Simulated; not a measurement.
**P: ab initio molecular dynamics**

Aim: for P, run short molecular dynamics at set temperatures.

Computed with an electronic-structure code (DFT PBEsol, scalar-relativistic, plane waves, PAW, unless a step's input says otherwise).

## (1) Starting point

Symmetry: R-3m, No. 166, trigonal system. The conventional cell has a = 3.451 Å, b = 3.451 Å, c = 9.389 Å, α = 90.00°, β = 90.00°, γ = 120.00°. P (site symmetry 3m) is surrounded by 3 P at 2.29 Å.

Coordinates:

```xyz
16
Lattice="-3.4515 -5.9781 0.0000 3.4515 -5.9781 0.0000 0.0000 -3.9854 6.2594" Properties=species:S:1:pos:R:3 pbc="T T T"
P     0.0000   -5.9781    2.1321
P     0.0000   -7.9708    5.2617
P     1.7257   -8.9671    2.1321
P     1.7257  -10.9598    5.2617
P    -1.7257   -8.9671    2.1321
P    -1.7257  -10.9598    5.2617
P     0.0000  -11.9562    2.1321
P     0.0000  -13.9489    5.2617
P     0.0000   -1.9927    0.9976
P     0.0000   -3.9854    4.1273
P     1.7257   -4.9817    0.9976
P     1.7257   -6.9744    4.1273
P    -1.7257   -4.9817    0.9976
P    -1.7257   -6.9744    4.1273
P     0.0000   -7.9708    0.9976
P     0.0000   -9.9635    4.1273
```

It goes back to an entry of the Materials Project, which need not be the stable form.

The cell is taken as given, not relaxed at this level.

## (2) Reference: the perfect supercell

File input.yaml:

```yaml
crystal:
  lattice:
    - [-3.451450356, -5.9780873764, 0.0]
    - [3.451450356, -5.9780873764, 0.0]
    - [0.0, -3.9853915842, 6.2593600242]
  atoms:
    - { symbol: P, position: [0.386459875, 0.386459875, 0.340620375] }
    - { symbol: P, position: [0.386459875, 0.386459875, 0.840620375] }
    - { symbol: P, position: [0.386459875, 0.886459875, 0.340620375] }
    - { symbol: P, position: [0.386459875, 0.886459875, 0.840620375] }
    - { symbol: P, position: [0.886459875, 0.386459875, 0.340620375] }
    - { symbol: P, position: [0.886459875, 0.386459875, 0.840620375] }
    - { symbol: P, position: [0.886459875, 0.886459875, 0.340620375] }
    - { symbol: P, position: [0.886459875, 0.886459875, 0.840620375] }
    - { symbol: P, position: [0.113540125, 0.113540125, 0.159379625] }
    - { symbol: P, position: [0.113540125, 0.113540125, 0.659379625] }
    - { symbol: P, position: [0.113540125, 0.613540125, 0.159379625] }
    - { symbol: P, position: [0.113540125, 0.613540125, 0.659379625] }
    - { symbol: P, position: [0.613540125, 0.113540125, 0.159379625] }
    - { symbol: P, position: [0.613540125, 0.113540125, 0.659379625] }
    - { symbol: P, position: [0.613540125, 0.613540125, 0.159379625] }
    - { symbol: P, position: [0.613540125, 0.613540125, 0.659379625] }
  symmetry: { detect: false }
basis:
  ecutwfc: 420
kpoints:
  mp_grid: { grid: [2, 2, 2], shift: [0.5, 0.5, 0.5] }
hamiltonian:
  xc: pbesol
scf:
  occupations: { method: gaussian, width: 0.1 }
output:
  forces: true
  stress: true
  eigenvalues: true
```

Launch:

```
$ dft run input.yaml --threads 4 --pin off --max-ram 5120MiB --backend cpu --events-out ev --progress --plain --runs-dir out
```

Log, shortened:

```text
Warning: RAYON_NUM_THREADS=4 ignored (pool sized by the plan → 4); use --threads N
[...]
Pseudopotentials: kind: paw
Pseudopotential: P, paw, valence charge 5, recommended cutoff 420 eV (normal), P.paw
Functional definition: PBEsol
[...]
Crystal: 16 atoms, lattice volume = 258.300 Å³
Basis set: ecut = 420 eV, 5067 PW (Γ), exchange–correlation on 96×96×100 points (8 copies of the dense FFT grid, shifted against one another)
Bands: 56, of which v1, the nominal top of the filled ones, is band 40 counted from 1 (39 counted from 0)
Symmetry: 1 space group operations
k-points: 4 of 8 (time reversal used)
[...]
SCF iter   1: F=—  HF=-11840.911614 eV  |F-HF|=—  |Δ(HF+E_count)|=         —  Δρ=4.86e-3  dr2=7.54e-2  ethr=1.77e-3  ⟨swp⟩=13.0  Hψ=1341  notcnv=0
[...]
SCF iter   6: F=-11840.886924 eV  HF=-11840.886924 eV  |F-HF|=2.11e-8  |Δ(HF+E_count)|=   1.09e-8  Δρ=4.28e-6  dr2=7.68e-8  ethr=1.25e-10  ⟨swp⟩=12.0  Hψ=1133  notcnv=0
[...]
SCF converged after 6 iterations
Free energy (F): -11840.886924 eV
[...]
E sigma→0 (E₀):  -11840.873486 eV
Entropy (-TS):   -0.026876 eV (-1.680 meV/atom)
Fermi energy:    10.352896 eV
[...]
--- Forces (eV/Å), atoms counted from 1 ---
  atom   1  P     -0.00000214     0.31384477     0.47040596
  atom   2  P     -0.00000217     0.31384758     0.47041827
  atom   3  P     -0.00000493     0.31384938     0.47041591
  atom   4  P     -0.00000393     0.31384671     0.47040325
  atom   5  P      0.00000485     0.31385037     0.47041624
  atom   6  P      0.00000525     0.31384573     0.47040183
  atom   7  P      0.00000014     0.31384885     0.47039393
  atom   8  P     -0.00000053     0.31385304     0.47040645
[...]
--- Stress (GPa, compression-positive) ---
       -0.071956       0.000005      -0.000001
        0.000005      -3.921567       1.814718
       -0.000001       1.814719      -1.826757
  P = ⅓ Tr σ = -1.9401 GPa (-19.401 kbar)
--- Band table (eV) ---
[...]
```

Wall time 1.1 s (4 threads of Intel Xeon Platinum 8488C (Sapphire Rapids), shared host); peak memory 0.59 GiB.

## (3) The perfect supercell under the smearing of the next run

Edit input.yaml of step 2 so:

```diff
@@ -22,3 +22,2 @@
     - { symbol: P, position: [0.613540125, 0.613540125, 0.659379625] }
-  symmetry: { detect: false }
 basis:
@@ -30,3 +29,3 @@
 scf:
-  occupations: { method: gaussian, width: 0.1 }
+  occupations: { method: fermi_dirac, width: 0.1034 }
 output:
```

Launch:

```
$ dft run input.yaml --threads 4 --pin off --max-ram 5120MiB --backend cpu --events-out ev --progress --plain --runs-dir out
```

Log, shortened:

```text
[...]
SCF converged after 6 iterations
Free energy (F): -11840.944082 eV
[...]
E sigma→0 (E₀):  -11840.884719 eV
Entropy (-TS):   -0.118726 eV (-7.420 meV/atom)
Fermi energy:    10.303588 eV
[...]
--- Forces (eV/Å), atoms counted from 1 ---
  atom   1  P      0.00000000     0.27159244     0.47372650
  atom   2  P      0.00000000     0.27159244     0.47372650
  atom   3  P      0.00000000     0.27159244     0.47372650
  atom   4  P      0.00000000     0.27159244     0.47372650
  atom   5  P      0.00000000     0.27159244     0.47372650
  atom   6  P      0.00000000     0.27159244     0.47372650
  atom   7  P      0.00000000     0.27159244     0.47372650
  atom   8  P      0.00000000     0.27159244     0.47372650
[...]
--- Stress (GPa, compression-positive) ---
       -0.218444      -0.000000      -0.000000
       -0.000000      -3.706648       1.713516
       -0.000000       1.713517      -1.781013
  P = ⅓ Tr σ = -1.9020 GPa (-19.020 kbar)
--- Band table (eV) ---
[...]
```

It took 0.87 s on 4 threads of Intel Xeon Platinum 8488C (Sapphire Rapids), shared host; peak memory 0.6 GiB.

## (4) Molecular dynamics, 1200 K

112 steps of 6 fs with a Langevin thermostat, velocities drawn for 1200 K, at 1.04 times the reference volume.

Edit input.yaml of step 3 so:

```diff
@@ -2,5 +2,5 @@
   lattice:
-    - [-3.451450356, -5.9780873764, 0.0]
-    - [3.451450356, -5.9780873764, 0.0]
-    - [0.0, -3.9853915842, 6.2593600242]
+    - [-3.496869385, -6.0567554423, 0.0]
+    - [3.496869385, -6.0567554423, 0.0]
+    - [0.0, -4.0378369615, 6.3417294704]
   atoms:
@@ -30,2 +30,4 @@
   occupations: { method: fermi_dirac, width: 0.1034 }
+  lower_state_search: "off"
+  convergence: { dr2_threshold: 1.0e-07 }
 output:
@@ -33,2 +35,9 @@
   stress: true
-  eigenvalues: true
+md:
+  timestep: 6.0
+  n_steps: 112
+  ensemble: nvt_langevin
+  temperature: 1200.0
+  initial_velocities: maxwell_boltzmann
+  seed: 90510
+  friction: 0.05
```

Launch:

```
$ dft run input.yaml --threads 4 --pin off --max-ram 5120MiB --backend cpu --events-out ev --progress --plain --runs-dir out
```

Log, shortened:

```text
Warning: md: disabling space-group detection — thermal motion breaks the input geometry's symmetry, so no spatial operation reduces the k-mesh or symmetrises the density; time reversal is kept, so that k and −k are solved as one point where they differ and the mesh holds both, and exact [...]
Warning: output.stress: scf.convergence.dr2_threshold = 1e-7 eV (the SCF's general default) is looser than the 1.6e-9 eV advised for a printed stress (1e-10 eV for each atom of the cell: 16). What an SCF threshold leaves in a stress goes as its square root, and in the free energy as the [...]
Warning: RAYON_NUM_THREADS=4 ignored (pool sized by the plan → 4); use --threads N
[...]
[... 3 set-up lines as earlier in the session ...]
[...]
Crystal: 16 atoms, lattice volume = 268.632 Å³
Basis set: ecut = 420 eV, 5271 PW (Γ), exchange–correlation on 96×96×108 points (8 copies of the dense FFT grid, shifted against one another)
Bands: 56, of which v1, the nominal top of the filled ones, is band 40 counted from 1 (39 counted from 0)
[... 1 set-up line as earlier in the session ...]
k-points: 4 of 8 (time reversal used)
[...]
SCF iter   1: F=—  HF=-11840.731412 eV  |F-HF|=—  |Δ(HF+E_count)|=         —  Δρ=4.56e-3  dr2=6.94e-2  ethr=1.77e-3  ⟨swp⟩=10.0  Hψ=1273  notcnv=0
[...]
md step     0: t =     0.00 fs  T =  1125.0 K  F+E_penalty+E_count = -11840.70932782 eV  E_kin = 2.326680 eV  P_inst = -4.3318 GPa  (7 SCF iters)
[...]
md step     8: t =    48.00 fs  T =   612.3 K  F+E_penalty+E_count = -11838.61271728 eV  E_kin = 1.266343 eV  P_inst = -2.2328 GPa  (6 SCF iters)
[...]
md step    16: t =    96.00 fs  T =   949.6 K  F+E_penalty+E_count = -11838.38109966 eV  E_kin = 1.963912 eV  P_inst = -0.5809 GPa  (6 SCF iters)
[...]
md step    24: t =   144.00 fs  T =  1216.8 K  F+E_penalty+E_count = -11838.59231052 eV  E_kin = 2.516608 eV  P_inst = -2.4910 GPa  (7 SCF iters)
[...]
md step    31: t =   186.00 fs  T =   938.8 K  F+E_penalty+E_count = -11838.23410157 eV  E_kin = 1.941582 eV  P_inst = -0.7960 GPa  (6 SCF iters)
md step    32: t =   192.00 fs  T =   752.4 K  F+E_penalty+E_count = -11838.05045088 eV  E_kin = 1.556081 eV  P_inst = -0.9842 GPa  (6 SCF iters)
```

## (5) The log goes on: dynamics (nvt_langevin) at 1200 K, volume x 1.04

Output, continued, shortened:

```text
md step    33: t =   198.00 fs  T =  1084.0 K  F+E_penalty+E_count = -11837.90119293 eV  E_kin = 2.241936 eV  P_inst = -1.2664 GPa  (6 SCF iters)
[...]
md step    53: t =   318.00 fs  T =  1314.7 K  F+E_penalty+E_count = -11838.06263840 eV  E_kin = 2.719095 eV  P_inst = -3.4197 GPa  (6 SCF iters)
[...]
md step    73: t =   438.00 fs  T =  1442.2 K  F+E_penalty+E_count = -11837.42352320 eV  E_kin = 2.982775 eV  P_inst = -2.7629 GPa  (7 SCF iters)
[...]
md step    93: t =   558.00 fs  T =  1364.2 K  F+E_penalty+E_count = -11838.43948724 eV  E_kin = 2.821393 eV  P_inst = -2.4812 GPa  (6 SCF iters)
[...]
md step   111: t =   666.00 fs  T =  1056.1 K  F+E_penalty+E_count = -11837.97289150 eV  E_kin = 2.184147 eV  P_inst = -1.4198 GPa  (7 SCF iters)
[...]
md step   112: t =   672.00 fs  T =   981.1 K  F+E_penalty+E_count = -11838.10414791 eV  E_kin = 2.029012 eV  P_inst = -1.6311 GPa  (7 SCF iters)
SCF converged after 7 iterations
Free energy (F): -11838.104148 eV
[...]
E sigma→0 (E₀):  -11838.024430 eV
Entropy (-TS):   -0.159436 eV (-9.965 meV/atom)
Fermi energy:    9.172310 eV
[...]
--- Forces (eV/Å), atoms counted from 1 ---
  atom   1  P      0.49707191    -0.26692215    -0.04987589
  atom   2  P     -0.46274418    -0.03351380     0.26568714
  atom   3  P      0.33393925     0.76699418    -0.50428286
  atom   4  P     -0.16464259    -0.65180035     1.33425159
  atom   5  P      0.98316803     0.48505062    -0.18476482
  atom   6  P     -0.17929544    -0.29331516    -0.96372586
  atom   7  P     -0.60028165    -1.50616573     0.42170286
  atom   8  P      0.25855652     0.71125310     0.72831202
[...]
--- Stress (GPa, compression-positive) ---
       -2.591605      -1.687460       1.027274
       -1.687460      -0.336626      -0.087536
        1.027274      -0.087536      -4.385496
  P = ⅓ Tr σ = -2.4379 GPa (-24.379 kbar)
--- MD trajectory: 112 steps, t = 0.0 → 672.0 fs ---
  final state: T = 981.1 K   F+E_penalty+E_count = -11838.10414791 eV   E_kin = 2.029012 eV
```

Wall time 2.2 min (4 threads of Intel Xeon Platinum 8488C (Sapphire Rapids), shared host); peak memory 0.66 GiB.

## (6) The trajectory in numbers

Every 6 steps (energy changes from step 0; pressure with its kinetic part):

| time (fs) | T (K) | potential (meV/atom) | pressure (GPa) |
| --- | --- | --- | --- |
| 0.0 | 1125 | 0.0 | -4.3 |
| 36.0 | 725 | 134.2 | -2.8 |
| 72.0 | 872 | 124.2 | -2.7 |
| 108.0 | 1360 | 156.9 | -0.4 |
| 144.0 | 1217 | 132.3 | -2.5 |
| 180.0 | 662 | 141.3 | -1.4 |
| 216.0 | 1198 | 174.3 | -5.0 |
| 252.0 | 1263 | 181.4 | -1.7 |
| 288.0 | 1078 | 162.2 | -0.6 |
| 324.0 | 1124 | 186.6 | -3.1 |
| 360.0 | 1300 | 228.3 | -0.9 |
| 396.0 | 918 | 217.8 | -4.5 |
| 432.0 | 1486 | 220.6 | -2.1 |
| 468.0 | 1283 | 205.3 | -5.2 |
| 504.0 | 1760 | 148.2 | -3.4 |
| 540.0 | 1684 | 148.5 | -2.0 |
| 576.0 | 970 | 170.7 | -4.1 |
| 612.0 | 1022 | 219.4 | -6.4 |
| 648.0 | 1296 | 217.3 | -2.3 |

Frames as positions (Å) and forces (eV/Å):

```xyz
16
Lattice="-3.497 -6.057 0.000 3.497 -6.057 0.000 0.000 -4.038 6.342" Properties=species:S:1:pos:R:3:forces:R:3 pbc="T T T" time_fs=450.0 T_K=1839
P     0.152   -6.096    2.360   -0.590   -1.068    0.118
P     0.069   -8.512    5.516    0.060    0.781   -0.269
P     1.718   -9.393    2.517    0.647    0.475   -1.475
P     1.790  -11.642    5.746    0.356    1.202   -0.792
P    -1.629   -9.520    2.550    0.239    0.211   -0.937
P    -1.461  -11.395    5.426   -1.170    0.475    0.399
P     0.144  -12.437    2.328   -0.346   -0.257   -0.243
P     0.046  -14.248    5.574    1.026   -1.218   -0.104
P    -0.232   -2.475    0.869    0.413   -0.492    1.057
P    -0.223   -4.272    4.425    0.588   -0.956    0.249
P     1.794   -5.360    1.086    0.297   -0.764   -0.268
P     2.048   -7.292    4.326   -1.958   -0.537   -0.475
P    -1.596   -5.438    1.115   -0.318    0.541    0.422
P    -1.771   -7.863    4.051    0.498    1.341    1.336
P    -0.012   -8.365    1.208    0.164   -0.140    0.718
P     0.060  -10.665    4.034    0.091    0.405    0.264
16
Lattice="-3.497 -6.057 0.000 3.497 -6.057 0.000 0.000 -4.038 6.342" Properties=species:S:1:pos:R:3:forces:R:3 pbc="T T T" time_fs=672.0 T_K=981
P    -0.288   -6.236    2.242    0.497   -0.267   -0.050
P    -0.007   -8.324    5.329   -0.463   -0.034    0.266
P     1.737   -9.265    2.530    0.334    0.767   -0.504
P     1.587  -11.510    5.178   -0.165   -0.652    1.334
P    -1.863   -9.365    2.309    0.983    0.485   -0.185
P    -1.862  -11.297    5.775   -0.179   -0.293   -0.964
P    -0.093  -12.096    2.106   -0.600   -1.506    0.422
P    -0.048  -14.631    5.308    0.259    0.711    0.728
P     0.184   -2.521    0.912   -1.597    0.350   -0.022
P    -0.252   -4.505    4.197    1.735    0.146   -0.349
P     1.431   -5.258    1.087    1.029   -0.674   -0.100
P     1.826   -7.562    4.343   -1.247    0.050   -1.102
P    -1.908   -5.430    0.851    0.585    0.458    0.016
P    -1.956   -7.515    3.982    0.945   -0.394    0.657
P     0.185   -8.272    1.234   -1.312   -0.913   -0.008
P    -0.108  -10.856    4.078   -0.805    1.765   -0.140
```

Pair distribution functions g(r) over the second half, up to half the cell's height:

| r (Å) | P-P |
| --- | --- |
| 1.95 | 0.0 |
| 2.05 | 0.2 |
| 2.15 | 0.8 |
| 2.25 | 1.6 |
| 2.35 | 1.8 |
| 2.45 | 1.9 |
| 2.55 | 1.3 |
| 2.65 | 1.2 |
| 2.75 | 1.0 |

## (7) Outcome

| quantity | value |
| --- | --- |
| mean temperature, second half (1200 K run) | 1235 K, spread 262 K |
| mean pressure, second half (1200 K run) | -3.4 GPa |
| mean potential energy above the perfect cell (1200 K run) | 207 meV/atom |
| mean square move, first to last frame (1200 K run) | P 0.09 Å² |

In words: Over the second half of the 1200 K run the temperature averages 1235 K, with a standard deviation of 262 K. Among the stored frames no atom gets farther than 0.8 Å from its first place (drift of the whole removed), against a shortest distance of 2.32 Å, so within this short run the atoms stay near their sites. The time step is on the long side for these atoms. The trajectories are far too short for converged averages.
